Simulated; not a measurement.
# F₂GeH₄OSi: one molecule under many settings, part 2 of 2

Gaussian basis; the settings change from run to run.

### 7 B3LYP/aug-cc-pVTZ

This run has D3(BJ) dispersion, relativity set to none, the search for lower states set to full.

Input file in.yaml:

```yaml
crystal:
  periodic: [false, false, false]
  atoms:
    - {symbol: O, position_ang: [0.637398, 1.962693, -0.123851]}
    - {symbol: Ge, position_ang: [0.666702, 0.235906, -0.419795]}
    - {symbol: F, position_ang: [0.702894, -0.004845, -2.134570]}
    - {symbol: F, position_ang: [2.222341, -0.352226, 0.064123]}
    - {symbol: Si, position_ang: [-1.125534, -0.916900, 0.633329]}
    - {symbol: H, position_ang: [1.371048, 2.434998, -0.528714]}
    - {symbol: H, position_ang: [-0.988909, -2.351503, 0.291862]}
    - {symbol: H, position_ang: [-2.391815, -0.356847, 0.107276]}
    - {symbol: H, position_ang: [-1.005525, -0.697574, 2.093241]}
basis:
  gaussian: {orbitals: aug-cc-pVTZ}
hamiltonian: {xc: {name: B3LYP}, dispersion: d3bj, pseudopotentials: {relativity: none}}
scf: {lower_state_search: full}
output: {forces: true}
```

Started as:

```
$ dft run in.yaml --threads 4 --pin off --events-out ev --progress --plain --max-ram 10444MiB
```

What it wrote (excerpt; [...] marks lines left out):

```text
Functional definition: B3LYP
  name "B3LYP"
  cite "Stephens, Devlin, Chabalowski & Frisch, J. Phys. Chem. 98, 11623 (1994) doi:10.1021/j100096a001"
  cite "Becke, Phys. Rev. A 38, 3098 (1988) doi:10.1103/PhysRevA.38.3098"
  cite "Lee, Yang & Parr, Phys. Rev. B 37, 785 (1988) doi:10.1103/PhysRevB.37.785"
  cite "Vosko, Wilk & Nusair, Can. J. Phys. 58, 1200 (1980) doi:10.1139/p80-159"
[...]
1725 factors; their error is unknown
[...]
mean field -71951.37807504 eV, -2644.1643738618 hartree, gradient 4.3e-5 eV, S^2 0.000000; 0 other end points of the search recorded, 0 dependent functions left out
[...]
reference -71951.37839482 eV, -2644.1643856138 hartree; 38, 38 occupied and 301, 301 virtual orbitals, 1725 factors
Total energy: -71951.69320293 eV, -2644.1759545982 hartree
Atom 0 at     0.637398     1.962693    -0.123851 Å, force    -0.014816     0.256240     0.052777 eV/Å
Atom 1 at     0.666702     0.235906    -0.419795 Å, force    -0.258018    -0.117685     0.158994 eV/Å
Atom 2 at     0.702894    -0.004845    -2.134570 Å, force     0.007599    -0.048366    -0.359047 eV/Å
Atom 3 at     2.222341    -0.352226     0.064123 Å, force     0.325807    -0.122332     0.101779 eV/Å
Atom 4 at    -1.125534    -0.916900     0.633329 Å, force    -0.140341    -0.091658     0.081725 eV/Å
Atom 5 at     1.371048     2.434998    -0.528714 Å, force     0.039373     0.095689    -0.012819 eV/Å
Atom 6 at    -0.988909    -2.351503     0.291862 Å, force    -0.003331     0.054643     0.011878 eV/Å
Atom 7 at    -2.391815    -0.356847     0.107276 Å, force     0.047198    -0.019636     0.018529 eV/Å
Atom 8 at    -1.005525    -0.697574     2.093241 Å, force    -0.003471    -0.006895    -0.053817 eV/Å
Dipole moment:    -0.395978    -0.036015     0.275500 e Å
```

It took 11 s on 4 threads of Arm Neoverse V2, shared host; peak memory 1.5 GiB.

Largest force 0.363 eV/Å, dipole 2.32 D.

### 8 wB97X-V/STO-3G

This run has charge +1, multiplicity 2, high accuracy.

Changes to in.yaml since step 7:

```diff
@@ -13,5 +13,7 @@
 basis:
-  gaussian: {orbitals: aug-cc-pVTZ}
-hamiltonian: {xc: {name: B3LYP}, dispersion: d3bj, pseudopotentials: {relativity: none}}
-scf: {lower_state_search: full}
+  gaussian: {orbitals: STO-3G}
+total_charge: 1
+magnetization: {spin_polarized: true, initial_magnetization: 1}
+hamiltonian: {xc: {name: wB97X-V}}
+accuracy: high
 output: {forces: true}
```

Launched as before.

What it wrote (excerpt; [...] marks lines left out):

```text
Functional definition: wB97X-V
  name "wB97X-V"
  cite "Mardirossian & Head-Gordon, Phys. Chem. Chem. Phys. 16, 9904 (2014) doi:10.1039/C3CP54374A"
  cite "Becke, J. Chem. Phys. 107, 8554 (1997) doi:10.1063/1.475007"
  cite "Vydrov & Van Voorhis, J. Chem. Phys. 133, 244103 (2010) doi:10.1063/1.3521275"
[...]
      + integral(e_c_pw_opposite_spin*poly(b97_u_opposite, cos0, cos1)) + vv10(b, c)
878 factors; integrals over basis functions are off by at most 5.5e-9 eV
251 factors; integrals over basis functions are off by at most 1.3e-9 eV
[...]
mean field -71077.60889039 eV, -2612.0539485882 hartree, gradient 2.4e-8 eV, S^2 0.762482; 6 other end points of the search recorded, 0 dependent functions left out
[...]
reference -71077.60889028 eV, -2612.0539485841 hartree; 38, 37 occupied and 8, 9 virtual orbitals, 878 factors
Total energy: -71077.60889028 eV, -2612.0539485841 hartree
Atom 0 at     0.637398     1.962693    -0.123851 Å, force    -2.991524    -2.188753     1.122653 eV/Å
Atom 1 at     0.666702     0.235906    -0.419795 Å, force     0.588566    -0.608619    -0.379755 eV/Å
Atom 2 at     0.702894    -0.004845    -2.134570 Å, force     0.009321     0.106814     1.043398 eV/Å
Atom 3 at     2.222341    -0.352226     0.064123 Å, force    -0.816638     0.726080    -0.548255 eV/Å
Atom 4 at    -1.125534    -0.916900     0.633329 Å, force    -1.142151    -0.493133     0.646169 eV/Å
Atom 5 at     1.371048     2.434998    -0.528714 Å, force     3.063451     1.654918    -1.136199 eV/Å
Atom 6 at    -0.988909    -2.351503     0.291862 Å, force     0.165351     1.017582     0.058871 eV/Å
Atom 7 at    -2.391815    -0.356847     0.107276 Å, force     0.979688    -0.217354     0.203901 eV/Å
Atom 8 at    -1.005525    -0.697574     2.093241 Å, force     0.143936     0.002465    -1.010781 eV/Å
Dipole moment:    -0.043043     0.219917     0.042336 e Å
```

It took 25 s on 4 threads of Arm Neoverse V2, shared host; peak memory 0.64 GiB.

Largest force 3.873 eV/Å, ⟨S²⟩ 0.762.

### 9 r2SCAN/x2c-TZVPPall

This run has a grid of angular degree 11, D4 dispersion, relativity set to scalar, the search for lower states set to off.

Changes to in.yaml since step 8:

```diff
@@ -13,7 +13,4 @@
 basis:
-  gaussian: {orbitals: STO-3G}
-total_charge: 1
-magnetization: {spin_polarized: true, initial_magnetization: 1}
-hamiltonian: {xc: {name: wB97X-V}}
-accuracy: high
-output: {forces: true}
+  gaussian: {orbitals: x2c-TZVPPall, final_grid: {core_spheres: 5, valence_spheres: 4, degree: 11}}
+hamiltonian: {xc: {name: r2SCAN}, dispersion: d4, pseudopotentials: {relativity: scalar}}
+scf: {lower_state_search: off}
```

The command is unchanged.

What it wrote (excerpt; [...] marks lines left out):

```text
Functional definition: r2SCAN
  name "r2SCAN"
  cite "Furness, Kaplan, Ning, Perdew & Sun, J. Phys. Chem. Lett. 11, 8208 (2020) doi:10.1021/acs.jpclett.0c02405"
  cite "Furness, Kaplan, Ning, Perdew & Sun, J. Phys. Chem. Lett. 11, 9248 (2020) doi:10.1021/acs.jpclett.0c03077"
  parent r2scan
[...]
1381 factors; their error is unknown
[...]
mean field -72560.21085524 eV, -2666.5385658528 hartree, gradient 1.1e-6 eV, S^2 0.000000; 0 other end points of the search recorded, 0 dependent functions left out
reference -72560.21086717 eV, -2666.5385662912 hartree; 38, 38 occupied and 201, 201 virtual orbitals, 1381 factors
Total energy: -72560.25590899 eV, -2666.5402215473 hartree
Relativity: scalar
Checks for a lower state left out: stability, starts, cluster_reference, orbital_swaps, neighbouring_geometries, increment
```

Run time: 2.5 s. Hardware: 4 threads of Arm Neoverse V2, shared host; peak memory 0.6 GiB.

### 10 PBE0-DH/x2c-TZVPPall

Set apart from the defaults: high accuracy, the search for lower states set to light.

Changes to in.yaml since step 9:

```diff
@@ -13,4 +13,6 @@
 basis:
-  gaussian: {orbitals: x2c-TZVPPall, final_grid: {core_spheres: 5, valence_spheres: 4, degree: 11}}
-hamiltonian: {xc: {name: r2SCAN}, dispersion: d4, pseudopotentials: {relativity: scalar}}
-scf: {lower_state_search: off}
+  gaussian: {orbitals: x2c-TZVPPall}
+hamiltonian: {xc: {name: PBE0-DH}}
+accuracy: high
+scf: {lower_state_search: light}
+output: {forces: true}
```

The command is unchanged.

What it wrote (excerpt; [...] marks lines left out):

```text
Functional definition: PBE0-DH
  name "PBE0-DH"
  cite "Brémond & Adamo, J. Chem. Phys. 135, 024106 (2011) doi:10.1063/1.3604569"
  cite "Perdew, Burke & Ernzerhof, Phys. Rev. Lett. 77, 3865 (1996) doi:10.1103/PhysRevLett.77.3865"
[...]
4025 factors; integrals over basis functions are off by at most 3.7e-8 eV
[...]
mean field -72537.92173210 eV, -2665.7194556854 hartree, gradient 7.8e-8 eV, S^2 0.000000; 0 other end points of the search recorded, 0 dependent functions left out
17 core orbitals not correlated: weight in the atoms' cores, before any rotation towards them, 1.000 or more for the frozen orbitals, at most 0.000 for the correlated occupied ones
reference -72537.92173417 eV, -2665.7194557616 hartree; 21, 21 occupied and 201, 201 virtual orbitals, 4025 factors
second order -37.02154439 eV of doubles, -0.00000000 eV of singles
[...]
Total energy: -72542.54942722 eV, -2665.8895203444 hartree
Relativity: scalar
Atom 0 at     0.637398     1.962693    -0.123851 Å, force     0.253374    -0.136606    -0.185855 eV/Å
Atom 1 at     0.666702     0.235906    -0.419795 Å, force     0.136325     0.071749    -0.081711 eV/Å
Atom 2 at     0.702894    -0.004845    -2.134570 Å, force     0.005465     0.052030     0.312902 eV/Å
Atom 3 at     2.222341    -0.352226     0.064123 Å, force    -0.278504     0.115603    -0.097450 eV/Å
Atom 4 at    -1.125534    -0.916900     0.633329 Å, force     0.011087    -0.001854    -0.008514 eV/Å
Atom 5 at     1.371048     2.434998    -0.528714 Å, force    -0.240240    -0.175470     0.126383 eV/Å
Atom 6 at    -0.988909    -2.351503     0.291862 Å, force    -0.004340     0.129156     0.025373 eV/Å
Atom 7 at    -2.391815    -0.356847     0.107276 Å, force     0.118356    -0.042176     0.040166 eV/Å
Atom 8 at    -1.005525    -0.697574     2.093241 Å, force    -0.001523    -0.012433    -0.131295 eV/Å
Dipole moment:    -0.400331    -0.031394     0.279527 e Å
```

Run time: 49 s. Hardware: 4 threads of Arm Neoverse V2, shared host; peak memory 1.8 GiB.

Largest force 0.343 eV/Å, dipole 2.35 D.

### 11 All runs side by side

| level | charge | multiplicity | geometry | functions | energy (eV) | time |
| --- | --- | --- | --- | --- | --- | --- |
| CAM-B3LYP/cc-pVTZ-DK | 0 | 1 | relaxed | 223 | -72566.553 | 4.7 s |
| RPBE/def2-mTZVP | 0 | 1 | relaxed | 132 | -71944.264 | 1.2 s |
| CCSD/def2-SVPD | 0 | 1 | relaxed | 163 | -71861.978 | 16 s |
| wB97/cc-pVTZ-DK | 0 | 1 | relaxed | 223 | -72568.487 | 28 s |
| r2SCANh/def2-mTZVPP | 0 | 1 | relaxed | 155 | -71943.317 | 3.7 s |
| B3LYP/aug-cc-pVTZ | 0 | 1 | relaxed | 339 | -71951.693 | 11 s |
| wB97X-V/STO-3G | 1 | 2 | relaxed | 46 | -71077.609 | 25 s |
| r2SCAN/x2c-TZVPPall | 0 | 1 | relaxed | 239 | -72560.256 | 2.5 s |
| PBE0-DH/x2c-TZVPPall | 0 | 1 | relaxed | 239 | -72542.549 | 49 s |

### 12 Outcome

What follows sums up all 2 parts.

```
                                         quantity                       value
                                             runs                           9
                                         quickest      RPBE/def2-mTZVP, 1.2 s
                                          slowest  PBE0-DH/x2c-TZVPPall, 49 s
spread of total energies, same state and geometry                    706.5 eV
                  dipole, same state and geometry              2.07 to 2.35 D
```

**Reading.** PBE0-DH/x2c-TZVPPall took 40 times as long as RPBE/def2-mTZVP. The jobs differ in tasks and options as well as level. The totals spread over 707 eV; they can't be compared across methods or bases. Some of these runs are scalar-relativistic and others not, which shifts the totals of all-electron atoms past neon by several eV an atom and more; core potentials, where a basis has them, take the core out of the total altogether. At the PBE0-D4/def2-TZVP geometry and in the same state, the sound runs without point charges leave forces up to 1.13 eV/Å (RPBE/def2-mTZVP). At that geometry and state the dipole changes by 14 % between the lowest and highest value.
